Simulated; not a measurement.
# GaAsH (doublet): PBE, r2SCAN, PBE0, B3LYP, wB97M-V, B2PLYP, RPA-PBE over vertical spin and charge gaps, cc-pVDZ, part 2 of 3

Gaussian basis; cc-pVDZ, all electrons in the functionals, frozen cores in the correlation of double hybrids and RPA. Earlier steps stand in the parts before.

### 13 PBE0, charge 1, triplet

Contents of in.yaml:

```yaml
crystal:
  periodic: [false, false, false]
  atoms:
    - {symbol: Ga, position_ang: [0.000000, 0.000000, 0.222200]}
    - {symbol: As, position_ang: [0.000000, 0.000000, -2.000200]}
    - {symbol: H, position_ang: [0.000000, 0.000000, 1.778000]}
basis:
  gaussian: {orbitals: cc-pVDZ}
total_charge: 1
magnetization: {spin_polarized: true, initial_magnetization: 2}
hamiltonian: {xc: {name: PBE0}}
output: {forces: true, orbitals: {seedname: orbitals}}
```

Command:

```sh
$ dft run in.yaml --threads 1 --pin off --events-out ev --progress --plain --max-ram 4096MiB --backend cpu
```

Log:

```text
Functional definition: PBE0
  name "PBE0"
  cite "Adamo & Barone, J. Chem. Phys. 110, 6158 (1999) doi:10.1063/1.478522"
  cite "Perdew, Burke & Ernzerhof, Phys. Rev. Lett. 77, 3865 (1996) doi:10.1103/PhysRevLett.77.3865"
  parent pbe
  parameter a = 0.25
  parameter kappa = 0.804
  parameter beta = 0.06672455060314922
  exchange = (1 - a)*pbe_x(kappa = kappa, mu = beta*pi^2/3) + a*exact_x
  correlation = pbe_c(beta = beta)
692 factors; integrals over basis functions are off by at most 1.0e-3 eV
mean field evaluation 1: about -113210.3089 eV, gradient 8.9e0 eV
mean field evaluation 2: about -113210.4761 eV, gradient 7.7e0 eV
mean field evaluation 4: about -113210.8836 eV, gradient 2.5e-1 eV
mean field evaluation 8: about -113210.8930 eV, gradient 1.6e-2 eV
mean field evaluation 16: about -113210.8930 eV, gradient 2.6e-5 eV
mean field -113210.89297005 eV, -4160.4235795499 hartree, gradient 2.6e-5 eV, S^2 2.004474; 0 other end points of the search recorded, 0 dependent functions left out
the calculation of the forces begins
reference -113210.89299665 eV, -4160.4235805274 hartree; 33, 31 occupied and 26, 28 virtual orbitals, 692 factors
Total energy: -113210.89299665 eV, -4160.4235805274 hartree
Atom 0 at     0.000000     0.000000     0.222200 Å, force    -0.000000     0.000000     2.410810 eV/Å
Atom 1 at     0.000000     0.000000    -2.000200 Å, force     0.000000    -0.000000    -2.240495 eV/Å
Atom 2 at     0.000000     0.000000     1.778000 Å, force     0.000000    -0.000000    -0.170314 eV/Å
Dipole moment:    -0.000000    -0.000000     0.439313 e Å
```

It took 3.1 s on 1 thread of AMD EPYC 7R13, shared host.

From the report: ⟨S²⟩ of the determinant 2.004 (pure triplet: 2.00).

From charge 0, doublet: +7.665 eV.

### 14 B3LYP, charge 0, doublet

Contents of in.yaml:

```yaml
crystal:
  periodic: [false, false, false]
  atoms:
    - {symbol: Ga, position_ang: [0.000000, 0.000000, 0.222200]}
    - {symbol: As, position_ang: [0.000000, 0.000000, -2.000200]}
    - {symbol: H, position_ang: [0.000000, 0.000000, 1.778000]}
basis:
  gaussian: {orbitals: cc-pVDZ}
magnetization: {spin_polarized: true, initial_magnetization: 1}
hamiltonian: {xc: {name: B3LYP}}
```

Launched as before.

Log, shortened:

```text
Functional definition: B3LYP
  name "B3LYP"
  cite "Stephens, Devlin, Chabalowski & Frisch, J. Phys. Chem. 98, 11623 (1994) doi:10.1021/j100096a001"
  cite "Becke, Phys. Rev. A 38, 3098 (1988) doi:10.1103/PhysRevA.38.3098"
  cite "Lee, Yang & Parr, Phys. Rev. B 37, 785 (1988) doi:10.1103/PhysRevB.37.785"
  cite "Vosko, Wilk & Nusair, Can. J. Phys. 58, 1200 (1980) doi:10.1139/p80-159"
[...]
692 factors; integrals over basis functions are off by at most 1.0e-3 eV
[...]
mean field -113235.39575327 eV, -4161.3240402248 hartree, gradient 9.3e-6 eV, S^2 0.753853; 1 other end points of the search recorded, 0 dependent functions left out
reference -113235.39594738 eV, -4161.3240473581 hartree; 33, 32 occupied and 26, 27 virtual orbitals, 692 factors
Total energy: -113235.39594738 eV, -4161.3240473581 hartree
```

Wall time 4.3 s (1 thread of AMD EPYC 7R13, shared host).

From the report: ⟨S²⟩ of the determinant 0.754 (pure doublet: 0.75).

### 15 B3LYP, charge 0, quartet

Edit in.yaml of step 14 so:

```diff
@@ -8,3 +8,3 @@
   gaussian: {orbitals: cc-pVDZ}
-magnetization: {spin_polarized: true, initial_magnetization: 1}
+magnetization: {spin_polarized: true, initial_magnetization: 3}
 hamiltonian: {xc: {name: B3LYP}}
```

The command is unchanged.

Log, shortened:

```text
Functional definition: B3LYP
  name "B3LYP"
  cite "Stephens, Devlin, Chabalowski & Frisch, J. Phys. Chem. 98, 11623 (1994) doi:10.1021/j100096a001"
  cite "Becke, Phys. Rev. A 38, 3098 (1988) doi:10.1103/PhysRevA.38.3098"
  cite "Lee, Yang & Parr, Phys. Rev. B 37, 785 (1988) doi:10.1103/PhysRevB.37.785"
  cite "Vosko, Wilk & Nusair, Can. J. Phys. 58, 1200 (1980) doi:10.1139/p80-159"
[...]
692 factors; integrals over basis functions are off by at most 1.0e-3 eV
[...]
mean field -113232.89876502 eV, -4161.2322775989 hartree, gradient 1.3e-5 eV, S^2 3.756086; 6 other end points of the search recorded, 0 dependent functions left out
reference -113232.89895256 eV, -4161.2322844911 hartree; 34, 31 occupied and 25, 28 virtual orbitals, 692 factors
Total energy: -113232.89895256 eV, -4161.2322844911 hartree
```

It took 9.5 s on 1 thread of AMD EPYC 7R13, shared host.

From the report: ⟨S²⟩ of the determinant 3.756 (pure quartet: 3.75).

From charge 0, doublet: +2.497 eV.

### 16 B3LYP, charge 1, singlet

Edit in.yaml of step 15 so:

```diff
@@ -8,3 +8,4 @@
   gaussian: {orbitals: cc-pVDZ}
-magnetization: {spin_polarized: true, initial_magnetization: 3}
+total_charge: 1
+magnetization: {spin_polarized: true, initial_magnetization: 0}
 hamiltonian: {xc: {name: B3LYP}}
```

The command is unchanged.

Log, shortened:

```text
Functional definition: B3LYP
  name "B3LYP"
  cite "Stephens, Devlin, Chabalowski & Frisch, J. Phys. Chem. 98, 11623 (1994) doi:10.1021/j100096a001"
  cite "Becke, Phys. Rev. A 38, 3098 (1988) doi:10.1103/PhysRevA.38.3098"
  cite "Lee, Yang & Parr, Phys. Rev. B 37, 785 (1988) doi:10.1103/PhysRevB.37.785"
  cite "Vosko, Wilk & Nusair, Can. J. Phys. 58, 1200 (1980) doi:10.1139/p80-159"
[...]
692 factors; integrals over basis functions are off by at most 1.0e-3 eV
[...]
mean field -113227.36740352 eV, -4161.0290038131 hartree, gradient 1.8e-5 eV, S^2 1.003858; 5 other end points of the search recorded, 0 dependent functions left out
reference -113227.36760623 eV, -4161.0290112627 hartree; 32, 32 occupied and 27, 27 virtual orbitals, 692 factors
Total energy: -113227.36760623 eV, -4161.0290112627 hartree
```

Wall time 9 s (1 thread of AMD EPYC 7R13, shared host).

From the report: ⟨S²⟩ of the determinant 1.004 (pure singlet: 0.00). The determinant is far from a pure spin state, so its energy mixes those of several spin states (harmless only where they are near-degenerate, as at dissociation).

From charge 0, doublet: +8.028 eV.

### 17 B3LYP, charge 1, triplet

Edit in.yaml of step 16 so:

```diff
@@ -9,3 +9,3 @@
 total_charge: 1
-magnetization: {spin_polarized: true, initial_magnetization: 0}
+magnetization: {spin_polarized: true, initial_magnetization: 2}
 hamiltonian: {xc: {name: B3LYP}}
```

Launched as before.

Log, shortened:

```text
Functional definition: B3LYP
  name "B3LYP"
  cite "Stephens, Devlin, Chabalowski & Frisch, J. Phys. Chem. 98, 11623 (1994) doi:10.1021/j100096a001"
  cite "Becke, Phys. Rev. A 38, 3098 (1988) doi:10.1103/PhysRevA.38.3098"
  cite "Lee, Yang & Parr, Phys. Rev. B 37, 785 (1988) doi:10.1103/PhysRevB.37.785"
  cite "Vosko, Wilk & Nusair, Can. J. Phys. 58, 1200 (1980) doi:10.1139/p80-159"
[...]
692 factors; integrals over basis functions are off by at most 1.0e-3 eV
[...]
mean field -113227.62182538 eV, -4161.0383536440 hartree, gradient 1.9e-5 eV, S^2 2.003052; 0 other end points of the search recorded, 0 dependent functions left out
reference -113227.62202980 eV, -4161.0383611564 hartree; 33, 31 occupied and 26, 28 virtual orbitals, 692 factors
Total energy: -113227.62202980 eV, -4161.0383611564 hartree
```

It took 2.6 s on 1 thread of AMD EPYC 7R13, shared host.

From the report: ⟨S²⟩ of the determinant 2.003 (pure triplet: 2.00).

From charge 0, doublet: +7.774 eV.

### 18 wB97M-V, charge 0, doublet

Edit in.yaml of step 17 so:

```diff
@@ -8,4 +8,4 @@
   gaussian: {orbitals: cc-pVDZ}
-total_charge: 1
-magnetization: {spin_polarized: true, initial_magnetization: 2}
-hamiltonian: {xc: {name: B3LYP}}
+magnetization: {spin_polarized: true, initial_magnetization: 1}
+hamiltonian: {xc: {name: wB97M-V}}
+output: {forces: true, orbitals: {seedname: orbitals}}
```

The command is unchanged.

Log:

```text
Functional definition: wB97M-V
  name "wB97M-V"
  cite "Mardirossian & Head-Gordon, J. Chem. Phys. 144, 214110 (2016) doi:10.1063/1.4952647"
  cite "Becke, J. Chem. Phys. 107, 8554 (1997) doi:10.1063/1.475007"
  cite "Vydrov & Van Voorhis, J. Chem. Phys. 133, 244103 (2010) doi:10.1063/1.3521275"
  # Of w^i u^j: cxij and so on, Table III.
  parameter omega = 0.3/bohr
  parameter cx = 0.15
  parameter cx01 = 1.007
  parameter cx10 = 0.259
  parameter css00 = 0.443
  parameter css04 = -1.437
  parameter css10 = -4.535
  parameter css20 = -3.390
  parameter css43 = 4.278
  parameter cos00 = 1.000
  parameter cos10 = 1.358
  parameter cos20 = 2.924
  parameter cos21 = -8.812
  parameter cos60 = -1.390
  parameter cos61 = 9.142
  parameter b = 6.0
  parameter c = 0.01
  gx(w, u) = 1 - cx + cx01*u + cx10*w
  gss(w, u) = css00 + css04*u^4 + css10*w + css20*w^2 + css43*w^4*u^3
  gos(w, u) = cos00 + cos10*w + (cos20 + cos21*u)*w^2 + (cos60 + cos61*u)*w^6
  exchange = spin_sum(e_x_unif_sr(omega)*gx(b97_w, b97_u_x)) + cx*exact_x_sr(omega) + exact_x_lr(omega)
  correlation = spin_sum(e_c_pw_mod_same_spin*gss(b97_w, b97_u_same))
      + integral(e_c_pw_mod_opposite_spin*gos(b97_w_opposite, b97_u_opposite)) + vv10(b, c)
692 factors; integrals over basis functions are off by at most 1.0e-3 eV
177 factors; integrals over basis functions are off by at most 7.0e-6 eV
mean field evaluation 1: about -113225.7388 eV, gradient 9.0e0 eV
mean field evaluation 2: about -113226.0574 eV, gradient 8.0e0 eV
mean field evaluation 4: about -113226.5332 eV, gradient 2.5e-1 eV
mean field evaluation 8: about -113226.5396 eV, gradient 5.1e-2 eV
mean field evaluation 16: about -113226.5398 eV, gradient 7.0e-4 eV
mean field -113226.53978335 eV, -4160.9985893328 hartree, gradient 4.0e-5 eV, S^2 0.754569; 0 other end points of the search recorded, 0 dependent functions left out
the calculation of the forces begins
reference -113226.53981873 eV, -4160.9985906333 hartree; 33, 32 occupied and 26, 27 virtual orbitals, 692 factors
Total energy: -113226.53981873 eV, -4160.9985906333 hartree
Atom 0 at     0.000000     0.000000     0.222200 Å, force    -0.000000     0.000000    -0.025101 eV/Å
Atom 1 at     0.000000     0.000000    -2.000200 Å, force    -0.000000     0.000000     0.093351 eV/Å
Atom 2 at     0.000000     0.000000     1.778000 Å, force     0.000000    -0.000000    -0.068251 eV/Å
Dipole moment:     0.000000    -0.000000     0.483525 e Å
```

Run time: 14 s. Hardware: 1 thread of AMD EPYC 7R13, shared host; peak memory 0.32 GiB.

From the report: ⟨S²⟩ of the determinant 0.755 (pure doublet: 0.75).

### 19 wB97M-V, charge 0, quartet

Edit in.yaml of step 18 so:

```diff
@@ -8,3 +8,3 @@
   gaussian: {orbitals: cc-pVDZ}
-magnetization: {spin_polarized: true, initial_magnetization: 1}
+magnetization: {spin_polarized: true, initial_magnetization: 3}
 hamiltonian: {xc: {name: wB97M-V}}
```

The command is unchanged.

Log:

```text
Functional definition: wB97M-V
  name "wB97M-V"
  cite "Mardirossian & Head-Gordon, J. Chem. Phys. 144, 214110 (2016) doi:10.1063/1.4952647"
  cite "Becke, J. Chem. Phys. 107, 8554 (1997) doi:10.1063/1.475007"
  cite "Vydrov & Van Voorhis, J. Chem. Phys. 133, 244103 (2010) doi:10.1063/1.3521275"
  # Of w^i u^j: cxij and so on, Table III.
  parameter omega = 0.3/bohr
  parameter cx = 0.15
  parameter cx01 = 1.007
  parameter cx10 = 0.259
  parameter css00 = 0.443
  parameter css04 = -1.437
  parameter css10 = -4.535
  parameter css20 = -3.390
  parameter css43 = 4.278
  parameter cos00 = 1.000
  parameter cos10 = 1.358
  parameter cos20 = 2.924
  parameter cos21 = -8.812
  parameter cos60 = -1.390
  parameter cos61 = 9.142
  parameter b = 6.0
  parameter c = 0.01
  gx(w, u) = 1 - cx + cx01*u + cx10*w
  gss(w, u) = css00 + css04*u^4 + css10*w + css20*w^2 + css43*w^4*u^3
  gos(w, u) = cos00 + cos10*w + (cos20 + cos21*u)*w^2 + (cos60 + cos61*u)*w^6
  exchange = spin_sum(e_x_unif_sr(omega)*gx(b97_w, b97_u_x)) + cx*exact_x_sr(omega) + exact_x_lr(omega)
  correlation = spin_sum(e_c_pw_mod_same_spin*gss(b97_w, b97_u_same))
      + integral(e_c_pw_mod_opposite_spin*gos(b97_w_opposite, b97_u_opposite)) + vv10(b, c)
692 factors; integrals over basis functions are off by at most 1.0e-3 eV
177 factors; integrals over basis functions are off by at most 7.0e-6 eV
mean field evaluation 1: about -113222.8932 eV, gradient 6.9e0 eV
mean field evaluation 2: about -113223.2922 eV, gradient 2.1e0 eV
mean field evaluation 4: about -113223.3243 eV, gradient 5.8e-1 eV
mean field evaluation 8: about -113223.3354 eV, gradient 3.0e-2 eV
mean field evaluation 16: about -113223.3354 eV, gradient 7.6e-5 eV
mean field evaluation 32: about -113224.0167 eV, gradient 3.7e0 eV
mean field -113224.19032084 eV, -4160.9122481782 hartree, gradient 1.6e-5 eV, S^2 3.756673; 4 other end points of the search recorded, 0 dependent functions left out
the calculation of the forces begins
reference -113224.19035442 eV, -4160.9122494122 hartree; 34, 31 occupied and 25, 28 virtual orbitals, 692 factors
Total energy: -113224.19035442 eV, -4160.9122494122 hartree
Atom 0 at     0.000000     0.000000     0.222200 Å, force    -0.000000     0.000000     3.412567 eV/Å
Atom 1 at     0.000000     0.000000    -2.000200 Å, force    -0.000000     0.000000    -3.017883 eV/Å
Atom 2 at     0.000000     0.000000     1.778000 Å, force     0.000000    -0.000000    -0.394684 eV/Å
Dipole moment:     0.000000    -0.000000    -0.172570 e Å
```

Wall time 22 s (1 thread of AMD EPYC 7R13, shared host); peak memory 0.34 GiB.

From the report: ⟨S²⟩ of the determinant 3.757 (pure quartet: 3.75).

From charge 0, doublet: +2.349 eV.

### 20 wB97M-V, charge 1, singlet

Edit in.yaml of step 19 so:

```diff
@@ -8,3 +8,4 @@
   gaussian: {orbitals: cc-pVDZ}
-magnetization: {spin_polarized: true, initial_magnetization: 3}
+total_charge: 1
+magnetization: {spin_polarized: true, initial_magnetization: 0}
 hamiltonian: {xc: {name: wB97M-V}}
```

Same command.

Log:

```text
Functional definition: wB97M-V
  name "wB97M-V"
  cite "Mardirossian & Head-Gordon, J. Chem. Phys. 144, 214110 (2016) doi:10.1063/1.4952647"
  cite "Becke, J. Chem. Phys. 107, 8554 (1997) doi:10.1063/1.475007"
  cite "Vydrov & Van Voorhis, J. Chem. Phys. 133, 244103 (2010) doi:10.1063/1.3521275"
  # Of w^i u^j: cxij and so on, Table III.
  parameter omega = 0.3/bohr
  parameter cx = 0.15
  parameter cx01 = 1.007
  parameter cx10 = 0.259
  parameter css00 = 0.443
  parameter css04 = -1.437
  parameter css10 = -4.535
  parameter css20 = -3.390
  parameter css43 = 4.278
  parameter cos00 = 1.000
  parameter cos10 = 1.358
  parameter cos20 = 2.924
  parameter cos21 = -8.812
  parameter cos60 = -1.390
  parameter cos61 = 9.142
  parameter b = 6.0
  parameter c = 0.01
  gx(w, u) = 1 - cx + cx01*u + cx10*w
  gss(w, u) = css00 + css04*u^4 + css10*w + css20*w^2 + css43*w^4*u^3
  gos(w, u) = cos00 + cos10*w + (cos20 + cos21*u)*w^2 + (cos60 + cos61*u)*w^6
  exchange = spin_sum(e_x_unif_sr(omega)*gx(b97_w, b97_u_x)) + cx*exact_x_sr(omega) + exact_x_lr(omega)
  correlation = spin_sum(e_c_pw_mod_same_spin*gss(b97_w, b97_u_same))
      + integral(e_c_pw_mod_opposite_spin*gos(b97_w_opposite, b97_u_opposite)) + vv10(b, c)
692 factors; integrals over basis functions are off by at most 1.0e-3 eV
177 factors; integrals over basis functions are off by at most 7.0e-6 eV
mean field evaluation 1: about -113217.4013 eV, gradient 7.4e0 eV
mean field evaluation 2: about -113217.7461 eV, gradient 4.3e0 eV
mean field evaluation 4: about -113217.8516 eV, gradient 4.8e-1 eV
mean field evaluation 8: about -113217.8581 eV, gradient 5.0e-2 eV
mean field evaluation 16: about -113217.9881 eV, gradient 8.4e-1 eV
mean field evaluation 32: about -113218.6547 eV, gradient 4.5e-2 eV
mean field -113218.65476331 eV, -4160.7088201912 hartree, gradient 2.3e-5 eV, S^2 1.003836; 4 other end points of the search recorded, 0 dependent functions left out
the calculation of the forces begins
reference -113218.65480047 eV, -4160.7088215568 hartree; 32, 32 occupied and 27, 27 virtual orbitals, 692 factors
Total energy: -113218.65480047 eV, -4160.7088215568 hartree
Atom 0 at     0.000000     0.000000     0.222200 Å, force    -0.000000     0.000000     2.430226 eV/Å
Atom 1 at     0.000000     0.000000    -2.000200 Å, force    -0.000000     0.000000    -2.088261 eV/Å
Atom 2 at     0.000000     0.000000     1.778000 Å, force     0.000000    -0.000000    -0.341965 eV/Å
Dipole moment:    -0.000000    -0.000000     0.440354 e Å
```

Run time: 29 s. Hardware: 1 thread of AMD EPYC 7R13, shared host; peak memory 0.34 GiB.

From the report: ⟨S²⟩ of the determinant 1.004 (pure singlet: 0.00). The determinant is far from a pure spin state, so its energy mixes those of several spin states (harmless only where they are near-degenerate, as at dissociation).

From charge 0, doublet: +7.885 eV.

### 21 wB97M-V, charge 1, triplet

Edit in.yaml of step 20 so:

```diff
@@ -9,3 +9,3 @@
 total_charge: 1
-magnetization: {spin_polarized: true, initial_magnetization: 0}
+magnetization: {spin_polarized: true, initial_magnetization: 2}
 hamiltonian: {xc: {name: wB97M-V}}
```

Launched as before.

Log:

```text
Functional definition: wB97M-V
  name "wB97M-V"
  cite "Mardirossian & Head-Gordon, J. Chem. Phys. 144, 214110 (2016) doi:10.1063/1.4952647"
  cite "Becke, J. Chem. Phys. 107, 8554 (1997) doi:10.1063/1.475007"
  cite "Vydrov & Van Voorhis, J. Chem. Phys. 133, 244103 (2010) doi:10.1063/1.3521275"
  # Of w^i u^j: cxij and so on, Table III.
  parameter omega = 0.3/bohr
  parameter cx = 0.15
  parameter cx01 = 1.007
  parameter cx10 = 0.259
  parameter css00 = 0.443
  parameter css04 = -1.437
  parameter css10 = -4.535
  parameter css20 = -3.390
  parameter css43 = 4.278
  parameter cos00 = 1.000
  parameter cos10 = 1.358
  parameter cos20 = 2.924
  parameter cos21 = -8.812
  parameter cos60 = -1.390
  parameter cos61 = 9.142
  parameter b = 6.0
  parameter c = 0.01
  gx(w, u) = 1 - cx + cx01*u + cx10*w
  gss(w, u) = css00 + css04*u^4 + css10*w + css20*w^2 + css43*w^4*u^3
  gos(w, u) = cos00 + cos10*w + (cos20 + cos21*u)*w^2 + (cos60 + cos61*u)*w^6
  exchange = spin_sum(e_x_unif_sr(omega)*gx(b97_w, b97_u_x)) + cx*exact_x_sr(omega) + exact_x_lr(omega)
  correlation = spin_sum(e_c_pw_mod_same_spin*gss(b97_w, b97_u_same))
      + integral(e_c_pw_mod_opposite_spin*gos(b97_w_opposite, b97_u_opposite)) + vv10(b, c)
692 factors; integrals over basis functions are off by at most 1.0e-3 eV
177 factors; integrals over basis functions are off by at most 7.0e-6 eV
mean field evaluation 1: about -113218.5391 eV, gradient 7.4e0 eV
mean field evaluation 2: about -113218.8728 eV, gradient 3.9e0 eV
mean field evaluation 4: about -113218.9563 eV, gradient 5.1e-1 eV
mean field evaluation 8: about -113218.9635 eV, gradient 3.7e-2 eV
mean field evaluation 16: about -113218.9635 eV, gradient 2.9e-5 eV
mean field -113218.96352735 eV, -4160.7201670605 hartree, gradient 2.9e-5 eV, S^2 2.003330; 0 other end points of the search recorded, 0 dependent functions left out
the calculation of the forces begins
reference -113218.96356420 eV, -4160.7201684145 hartree; 33, 31 occupied and 26, 28 virtual orbitals, 692 factors
Total energy: -113218.96356420 eV, -4160.7201684145 hartree
Atom 0 at     0.000000     0.000000     0.222200 Å, force    -0.000000     0.000000     2.468736 eV/Å
Atom 1 at     0.000000     0.000000    -2.000200 Å, force    -0.000000     0.000000    -2.140968 eV/Å
Atom 2 at     0.000000     0.000000     1.778000 Å, force     0.000000    -0.000000    -0.327769 eV/Å
Dipole moment:    -0.000000    -0.000000     0.457812 e Å
```

It took 11 s on 1 thread of AMD EPYC 7R13, shared host; peak memory 0.31 GiB.

From the report: ⟨S²⟩ of the determinant 2.003 (pure triplet: 2.00).

From charge 0, doublet: +7.576 eV.

### 22 B2PLYP, charge 0, doublet

Contents of in.yaml:

```yaml
crystal:
  periodic: [false, false, false]
  atoms:
    - {symbol: Ga, position_ang: [0.000000, 0.000000, 0.222200]}
    - {symbol: As, position_ang: [0.000000, 0.000000, -2.000200]}
    - {symbol: H, position_ang: [0.000000, 0.000000, 1.778000]}
basis:
  gaussian: {orbitals: cc-pVDZ}
magnetization: {spin_polarized: true, initial_magnetization: 1}
hamiltonian: {xc: {name: B2PLYP}}
correlation: {electrons: outside_noble_gas}
```

Same command.

Log, shortened:

```text
Functional definition: B2PLYP
  name "B2PLYP"
  cite "Grimme, J. Chem. Phys. 124, 034108 (2006) doi:10.1063/1.2148954"
  cite "Becke, Phys. Rev. A 38, 3098 (1988) doi:10.1103/PhysRevA.38.3098"
  cite "Lee, Yang & Parr, Phys. Rev. B 37, 785 (1988) doi:10.1103/PhysRevB.37.785"
[...]
692 factors; integrals over basis functions are off by at most 1.0e-3 eV
[...]
mean field -113208.68386386 eV, -4160.3423963950 hartree, gradient 3.3e-6 eV, S^2 0.759055; 2 other end points of the search recorded, 0 dependent functions left out
28 core orbitals not correlated: weight in the atoms' cores, before any rotation towards them, 0.995 or more for the frozen orbitals, at most 0.004 for the correlated occupied ones
reference -113208.68398669 eV, -4160.3424009087 hartree; 5, 4 occupied and 26, 27 virtual orbitals, 692 factors
second order -4.92092118 eV of doubles, -0.00000000 eV of singles
Total energy: -113210.01263541 eV, -4160.3912278485 hartree
```

Wall time 4.3 s (1 thread of AMD EPYC 7R13, shared host).

From the report: ⟨S²⟩ of the determinant 0.759 (pure doublet: 0.75).

### 23 B2PLYP, charge 0, quartet

Edit in.yaml of step 22 so:

```diff
@@ -8,3 +8,3 @@
   gaussian: {orbitals: cc-pVDZ}
-magnetization: {spin_polarized: true, initial_magnetization: 1}
+magnetization: {spin_polarized: true, initial_magnetization: 3}
 hamiltonian: {xc: {name: B2PLYP}}
```

The command is unchanged.

Log, shortened:

```text
Functional definition: B2PLYP
  name "B2PLYP"
  cite "Grimme, J. Chem. Phys. 124, 034108 (2006) doi:10.1063/1.2148954"
  cite "Becke, Phys. Rev. A 38, 3098 (1988) doi:10.1103/PhysRevA.38.3098"
  cite "Lee, Yang & Parr, Phys. Rev. B 37, 785 (1988) doi:10.1103/PhysRevB.37.785"
[...]
692 factors; integrals over basis functions are off by at most 1.0e-3 eV
[...]
mean field -113206.49510688 eV, -4160.2619610593 hartree, gradient 9.9e-7 eV, S^2 3.762933; 5 other end points of the search recorded, 0 dependent functions left out
28 core orbitals not correlated: weight in the atoms' cores, before any rotation towards them, 0.994 or more for the frozen orbitals, at most 0.007 for the correlated occupied ones
reference -113206.49522619 eV, -4160.2619654441 hartree; 6, 3 occupied and 25, 28 virtual orbitals, 692 factors
second order -3.86726205 eV of doubles, -0.00000000 eV of singles
Total energy: -113207.53938695 eV, -4160.3003376440 hartree
```

Run time: 7.5 s. Hardware: 1 thread of AMD EPYC 7R13, shared host.

From the report: ⟨S²⟩ of the determinant 3.763 (pure quartet: 3.75).

From charge 0, doublet: +2.473 eV.

(Part 2 of 3 ends here.)
